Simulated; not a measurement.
# SrSi: single points about a listed cell, part 2 of 2

Aim: see how energy, forces, stress and gap of SrSi answer to further strains and shifts, swapped elements, distortions that keep the symmetry. Nothing is relaxed unless a step says so.

DFT PBE, scalar-relativistic, plane waves, PAW.

## Step 5: A change within the space group

The change: strain xx, yy, zz, yz, xz, xy = +0.0, -1.5, +0.0, +0.0, +0.0, +0.0 %; atoms moved by 0.25 Å root mean square, at most 0.30 Å.

Contents of input.yaml:

```yaml
crystal:
  lattice:
    - [2.4146619, -5.58042155, 0.0]
    - [2.4146619, 5.58042155, 0.0]
    - [0.0, 0.0, 4.0411312]
  atoms:
    - { symbol: Sr, position: [0.6135050311, 0.3864949689, 0.75] }
    - { symbol: Sr, position: [0.3864949689, 0.6135050311, 0.25] }
    - { symbol: Si, position: [0.9175144692, 0.0824855308, 0.75] }
    - { symbol: Si, position: [0.0824855308, 0.9175144692, 0.25] }
basis:
  ecutwfc: 420
kpoints:
  mp_grid: { grid: [10, 10, 10] }
hamiltonian:
  xc: pbe
scf:
  occupations: { method: gaussian, width: 0.1 }
output:
  forces: true
  stress: true
  eigenvalues: true
```

Standard output:

```text
Warning: RAYON_NUM_THREADS=1 ignored (pool sized by the plan → 1); use --threads N
Engine: dft, x86_64-unknown-linux-gnu
Pseudopotentials: kind: paw
Pseudopotential: Sr, paw, valence charge 10, recommended cutoff 420 eV (normal), Sr.paw
Pseudopotential: Si, paw, valence charge 4, recommended cutoff 420 eV (normal), Si.paw
Functional definition: PBE
  parameter kappa = 0.804
  parameter beta = 0.06672455060314922
  exchange = pbe_x(kappa = kappa, mu = beta*pi^2/3)
  correlation = pbe_c(beta = beta)
Crystal: 4 atoms, lattice volume = 108.907 Å³
Basis set: ecut = 420 eV, 2123 PW (Γ), exchange–correlation on 90×90×60 points (8 copies of the dense FFT grid, shifted against one another)
Bands: 18, of which v1, the nominal top of the filled ones, is band 14 counted from 1 (13 counted from 0)
Symmetry: 8 space group operations
Space group: Cmcm (ITA 63), of the structure as read, at distance tolerance 4.8e-5 Å
k-points: 186 of 1000
Non-local potential: Sr, projectors of the file, l = 0: 3, l = 1: 2, l = 2: 2
Non-local potential: Si, projectors of the file, l = 0: 2, l = 1: 2, l = 2: 2
PAW form: soft (Blöchl's): semilocal exchange-correlation on the pseudo side does not see the compensation charge
PAW one-centre angular grid: Sr, 110 points (default); XC on 64 Gauss nodes
PAW one-centre angular grid: Si, 110 points (default); XC on 64 Gauss nodes
Initial density: superposition of atomic densities (neutral atoms: chi_scale 0, normalization atom), corrected by the library's trained network
Initial wavefunctions: pseudopotential atomic-orbital guess
Functional: x = pbe(κ = 0.804, μ = 0.2195149727645171), c = pbe(β = 0.06672455060314922)
SCF iter   1: F=—  HF=-8361.216544 eV  |F-HF|=—  |Δ(HF+E_count)|=         —  Δρ=1.42e-3  dr2=2.13e-3  ethr=1.77e-3  ⟨swp⟩=9.2  Hψ=23550  notcnv=0
preconditioner: auto → Kerker (q_TF=auto, 2.176 Å⁻¹)  [metal: Δε(μ)=0.014 eV  Ē_g=5.288 eV  σ=0.100 eV  W_gap=0.08  n_scr=24 (ndim 8)  ℏωp=12.3 eV  f_vac=0.000  D(μ)=0.89/eV (n_scr^D=2)]
SCF iter   2: F=—  HF=-8361.217192 eV  |F-HF|=—  |Δ(HF+E_count)|=   6.48e-4  Δρ=8.71e-4  dr2=7.94e-4  ethr=7.61e-6  ⟨swp⟩=2.9  Hψ=8542  notcnv=0
SCF iter   3: F=—  HF=-8361.217362 eV  |F-HF|=—  |Δ(HF+E_count)|=   1.69e-4  Δρ=2.91e-4  dr2=9.04e-5  ethr=2.83e-6  ⟨swp⟩=2.0  Hψ=4171  notcnv=0
SCF iter   4: F=—  HF=-8361.217390 eV  |F-HF|=—  |Δ(HF+E_count)|=   2.88e-5  Δρ=6.85e-5  dr2=7.88e-6  ethr=3.23e-7  ⟨swp⟩=2.0  Hψ=4226  notcnv=0
SCF iter   5: F=—  HF=-8361.217393 eV  |F-HF|=—  |Δ(HF+E_count)|=   2.37e-6  Δρ=1.66e-5  dr2=9.01e-7  ethr=2.82e-8  ⟨swp⟩=2.3  Hψ=4743  notcnv=0
SCF iter   6: F=—  HF=-8361.217393 eV  |F-HF|=—  |Δ(HF+E_count)|=   1.44e-7  Δρ=1.07e-5  dr2=1.92e-7  ethr=3.22e-9  ⟨swp⟩=2.0  Hψ=4275  notcnv=0
SCF iter   7: F=-8361.217393 eV  HF=-8361.217393 eV  |F-HF|=3.38e-8  |Δ(HF+E_count)|=   3.14e-8  Δρ=4.62e-6  dr2=4.51e-8  ethr=3.57e-10  ⟨swp⟩=6.3  Hψ=15699  notcnv=0
SCF 1 converged in 7 iterations: F = -8361.217393 eV  dr2 = 4.51e-8
SCF converged after 7 iterations
Free energy (F): -8361.217393 eV
Harris-Foulkes:  -8361.217393 eV  (|F-HF|=3.38e-8)
Internal energy: -8361.212982 eV  (E = F + TS)
E sigma→0 (E₀):  -8361.215187 eV
Entropy (-TS):   -0.004411 eV (-1.103 meV/atom)
Fermi energy:    7.814809 eV
--- Per-component energies (eV) ---
  E_band       = -175.663591
  E_kinetic    = 571.625734
  E_local      = -1420.728226  (includes V_loc(G=0)·N_el)
  E_nonlocal   = 455.169910
  E_hartree    = 360.963200
  E_xc         = -457.510343
  E_vxc        = -418.278699  (∫ρ·V_xc dr)
  E_paw        = -6414.111155  (= ΣΔE_a)
  E_vpaw       = -85.375556  (= ΣTr[D̂ρ^β])
  E_aug_tail   = 0.000011  (compensation charges beyond the density's cutoff)
  E_ewald      = -1456.622113
  E_smearing   = -0.004411  (= −TS)
  E_closure    = 0.000000  (closes the sum)
  Σ components = -8361.217393   (vs F -8361.217393, Δ=0.00e0)
--- Forces (eV/Å), atoms counted from 1 ---
  atom   1  Sr     0.00000000    -1.40675090     0.00000000
  atom   2  Sr     0.00000000     1.40675090     0.00000000
  atom   3  Si     0.00000000    -1.40937186     0.00000000
  atom   4  Si     0.00000000     1.40937186     0.00000000
  max |Σ_I F_I| component: 2.22e-16 eV/Å
--- Stress (GPa, compression-positive) ---
        2.231355       0.000000       0.000000
        0.000000      -0.341945       0.000000
        0.000000       0.000000       3.794782
  P = ⅓ Tr σ = 1.8947 GPa (18.947 kbar)
--- Band table (eV; the first three rows and the last of 186) ---
  k-point 0: bands = ["-27.6399", "-27.4944", "-10.1491", "-9.7703", "-9.6851", "-9.5310", "-9.3814", "-9.3610", "-1.3784", "2.1928", "5.5421", "6.1574", "6.9522", "7.6877", "8.1203", "8.9192", "10.3023", "10.6828"]
  k-point 1: bands = ["-27.6353", "-27.4969", "-10.1424", "-9.8057", "-9.6784", "-9.5317", "-9.3810", "-9.3747", "-1.2839", "2.2173", "5.6162", "6.1332", "6.2156", "7.8566", "8.2970", "8.9925", "10.0673", "10.3534"]
  k-point 2: bands = ["-27.6222", "-27.5044", "-10.1264", "-9.8881", "-9.6596", "-9.5346", "-9.4279", "-9.3698", "-1.0069", "2.2201", "5.3293", "5.8074", "6.0754", "7.3252", "8.8730", "9.0154", "9.6221", "9.6763"]
  k-point 185: bands = ["-27.5559", "-27.5559", "-10.1571", "-10.1571", "-9.5772", "-9.5772", "-9.3809", "-9.3809", "0.8922", "0.8922", "4.6282", "4.6282", "6.3726", "6.3726", "8.7860", "8.7860", "10.8910", "10.8910"]
```

It took 11 s on 1 thread of an x86-64 CPU, shared host; peak memory 0.62 GiB.

## Step 6: A change within the space group

Against the listed cell: strain xx, yy, zz, yz, xz, xy = +2.3, -0.1, +3.5, +0.0, +0.0, +0.0 %; atoms moved by 0.06 Å root mean square, at most 0.08 Å.

Contents of input.yaml:

```yaml
crystal:
  lattice:
    - [2.47047255, -5.65893845, 0.0]
    - [2.47047255, 5.65893845, 0.0]
    - [0.0, 0.0, 4.1809152]
  atoms:
    - { symbol: Sr, position: [0.6398282283, 0.3601717717, 0.75] }
    - { symbol: Sr, position: [0.3601717717, 0.6398282283, 0.25] }
    - { symbol: Si, position: [0.9265127544, 0.0734872456, 0.75] }
    - { symbol: Si, position: [0.0734872456, 0.9265127544, 0.25] }
basis:
  ecutwfc: 420
kpoints:
  mp_grid: { grid: [10, 10, 10] }
hamiltonian:
  xc: pbe
scf:
  occupations: { method: gaussian, width: 0.1 }
output:
  forces: true
  stress: true
  eigenvalues: true
  populations: true
```

Standard output:

```text
Warning: RAYON_NUM_THREADS=1 ignored (pool sized by the plan → 1); use --threads N
[... 9 set-up lines as earlier in the session ...]
Crystal: 4 atoms, lattice volume = 116.900 Å³
Basis set: ecut = 420 eV, 2279 PW (Γ), exchange–correlation on 90×90×60 points (8 copies of the dense FFT grid, shifted against one another)
Bands: 18, of which v1, the nominal top of the filled ones, is band 14 counted from 1 (13 counted from 0)
[... 1 set-up line as earlier in the session ...]
Space group: Cmcm (ITA 63), of the structure as read, at distance tolerance 4.9e-5 Å
k-points: 186 of 1000
[... 8 set-up lines as earlier in the session ...]
SCF iter   1: F=—  HF=-8361.784753 eV  |F-HF|=—  |Δ(HF+E_count)|=         —  Δρ=2.08e-3  dr2=1.37e-2  ethr=1.77e-3  ⟨swp⟩=8.5  Hψ=22518  notcnv=0
preconditioner: auto → Kerker (q_TF=auto, 2.150 Å⁻¹)  [metal: Δε(μ)=0.007 eV  Ē_g=5.161 eV  σ=0.100 eV  W_gap=0.04  n_scr=24 (ndim 8)  ℏωp=11.9 eV  f_vac=0.000  D(μ)=1.68/eV (n_scr^D=8)]
SCF iter   2: F=—  HF=-8361.784148 eV  |F-HF|=—  |Δ(HF+E_count)|=   6.04e-4  Δρ=1.31e-3  dr2=5.95e-3  ethr=4.88e-5  ⟨swp⟩=2.6  Hψ=6859  notcnv=0
SCF iter   3: F=—  HF=-8361.782753 eV  |F-HF|=—  |Δ(HF+E_count)|=   1.40e-3  Δρ=3.53e-4  dr2=1.56e-4  ethr=2.12e-5  ⟨swp⟩=2.0  Hψ=4434  notcnv=0
SCF iter   4: F=—  HF=-8361.782736 eV  |F-HF|=—  |Δ(HF+E_count)|=   1.73e-5  Δρ=1.06e-4  dr2=2.32e-5  ethr=5.58e-7  ⟨swp⟩=2.5  Hψ=5468  notcnv=0
SCF iter   5: F=—  HF=-8361.782729 eV  |F-HF|=—  |Δ(HF+E_count)|=   7.11e-6  Δρ=2.44e-5  dr2=1.79e-6  ethr=8.28e-8  ⟨swp⟩=2.4  Hψ=5226  notcnv=0
SCF iter   6: F=—  HF=-8361.782729 eV  |F-HF|=—  |Δ(HF+E_count)|=   1.12e-7  Δρ=8.32e-6  dr2=1.29e-7  ethr=6.39e-9  ⟨swp⟩=2.5  Hψ=5135  notcnv=0
SCF iter   7: F=-8361.782729 eV  HF=-8361.782729 eV  |F-HF|=5.86e-10  |Δ(HF+E_count)|=   2.68e-9  Δρ=2.62e-6  dr2=6.19e-9  ethr=3.57e-10  ⟨swp⟩=7.2  Hψ=17760  notcnv=0
SCF 1 converged in 7 iterations: F = -8361.782729 eV  dr2 = 6.19e-9
SCF converged after 7 iterations
Free energy (F): -8361.782729 eV
Harris-Foulkes:  -8361.782729 eV  (|F-HF|=5.86e-10)
Internal energy: -8361.774452 eV  (E = F + TS)
E sigma→0 (E₀):  -8361.778590 eV
Entropy (-TS):   -0.008277 eV (-2.069 meV/atom)
Fermi energy:    7.234678 eV
--- Per-component energies (eV) ---
  E_band       = -194.626577
  E_kinetic    = 566.076385
  E_local      = -1400.120071  (includes V_loc(G=0)·N_el)
  E_nonlocal   = 454.384960
  E_hartree    = 342.797220
  E_xc         = -455.198706
  E_vxc        = -415.190836  (∫ρ·V_xc dr)
  E_paw        = -6413.990817  (= ΣΔE_a)
  E_vpaw       = -85.370467  (= ΣTr[D̂ρ^β])
  E_aug_tail   = 0.000011  (compensation charges beyond the density's cutoff)
  E_ewald      = -1455.723435
  E_smearing   = -0.008277  (= −TS)
  E_closure    = -0.000000  (closes the sum)
  Σ components = -8361.782729   (vs F -8361.782729, Δ=0.00e0)
--- Forces (eV/Å), atoms counted from 1 ---
  atom   1  Sr     0.00000000     0.21454489     0.00000000
  atom   2  Sr     0.00000000    -0.21454489    -0.00000000
  atom   3  Si     0.00000000    -0.96258287    -0.00000000
  atom   4  Si     0.00000000     0.96258287     0.00000000
  max |Σ_I F_I| component: 1.11e-16 eV/Å
--- Stress (GPa, compression-positive) ---
       -2.220288      -0.000000      -0.000000
       -0.000000      -1.771683      -0.000000
       -0.000000      -0.000000      -3.103007
  P = ⅓ Tr σ = -2.3650 GPa (-23.650 kbar)
--- Band table (eV; the first three rows and the last of 186) ---
  k-point 0: bands = ["-28.3792", "-28.3380", "-10.6178", "-10.4305", "-10.3947", "-10.3731", "-10.2893", "-10.2536", "-1.9422", "1.8664", "5.0941", "5.3556", "5.8801", "7.0437", "7.9020", "8.3231", "9.6098", "9.9935"]
  k-point 1: bands = ["-28.3775", "-28.3384", "-10.6088", "-10.4272", "-10.4063", "-10.3726", "-10.2956", "-10.2722", "-1.8579", "1.8499", "5.1710", "5.2785", "5.3695", "7.6281", "7.6719", "8.3484", "9.3182", "9.6563"]
  k-point 2: bands = ["-28.3729", "-28.3396", "-10.5830", "-10.4355", "-10.4183", "-10.3718", "-10.3211", "-10.3145", "-1.6091", "1.7230", "4.5570", "5.3747", "5.4147", "7.1795", "7.9661", "8.3329", "8.8292", "9.2542"]
  k-point 185: bands = ["-28.3518", "-28.3518", "-10.6171", "-10.6171", "-10.3830", "-10.3830", "-10.3014", "-10.3014", "0.1525", "0.1525", "4.1707", "4.1707", "6.1648", "6.1648", "8.3026", "8.3026", "9.5492", "9.5492"]
--- Löwdin populations: 4 sites ---
  site symbol       q [e]
     0     Sr      8.5062
     1     Sr      8.5062
     2     Si      5.1517
     3     Si      5.1517
  spilling = 0.024438 (of n_electrons = 28.000000)
```

Run time: 17 s. Hardware: 1 thread of an x86-64 CPU, shared host; peak memory 0.63 GiB.

Site by site:

| atom | Löwdin electrons |
| --- | --- |
| Sr1 | 8.51 |
| Sr2 | 8.51 |
| Si3 | 5.15 |
| Si4 | 5.15 |

The Löwdin counts miss 0.68 of the 28 electrons, which the atomic orbitals do not span, so they are no charges.

## Step 7: Results

The summary covers parts 1 to 2.

| step | case | energy (meV/atom) | pressure (GPa) | largest force (eV/Å) | gap on the mesh (eV) |
| --- | --- | --- | --- | --- | --- |
| 2 | a distortion that keeps the symmetry | +0.0 | 8.1 | 1.28 | 0.00 |
| 4 | substitution of an element, cell strained: Si → Pb | n/a | 4.8 | 3.14 | 0.00 |
| 5 | a change within the space group | +89.9 | 1.9 | 1.41 | 0.00 |
| 6 | a change within the space group | -50.9 | -2.4 | 0.96 | 0.00 |

Energies are counted from step 2, with the smearing taken to zero. Other atoms or functionals have another zero of energy (n/a). A gap of 0.00 means none on the mesh at this level.

**Reading.** Among the distorted cells of the listed formula and level the largest force, 1.41 eV/Å, comes in step 5, shared by 4 atoms. The distorted cells of the listed formula and level show no gap on the mesh. The runs treat Pb without spin-orbit coupling.
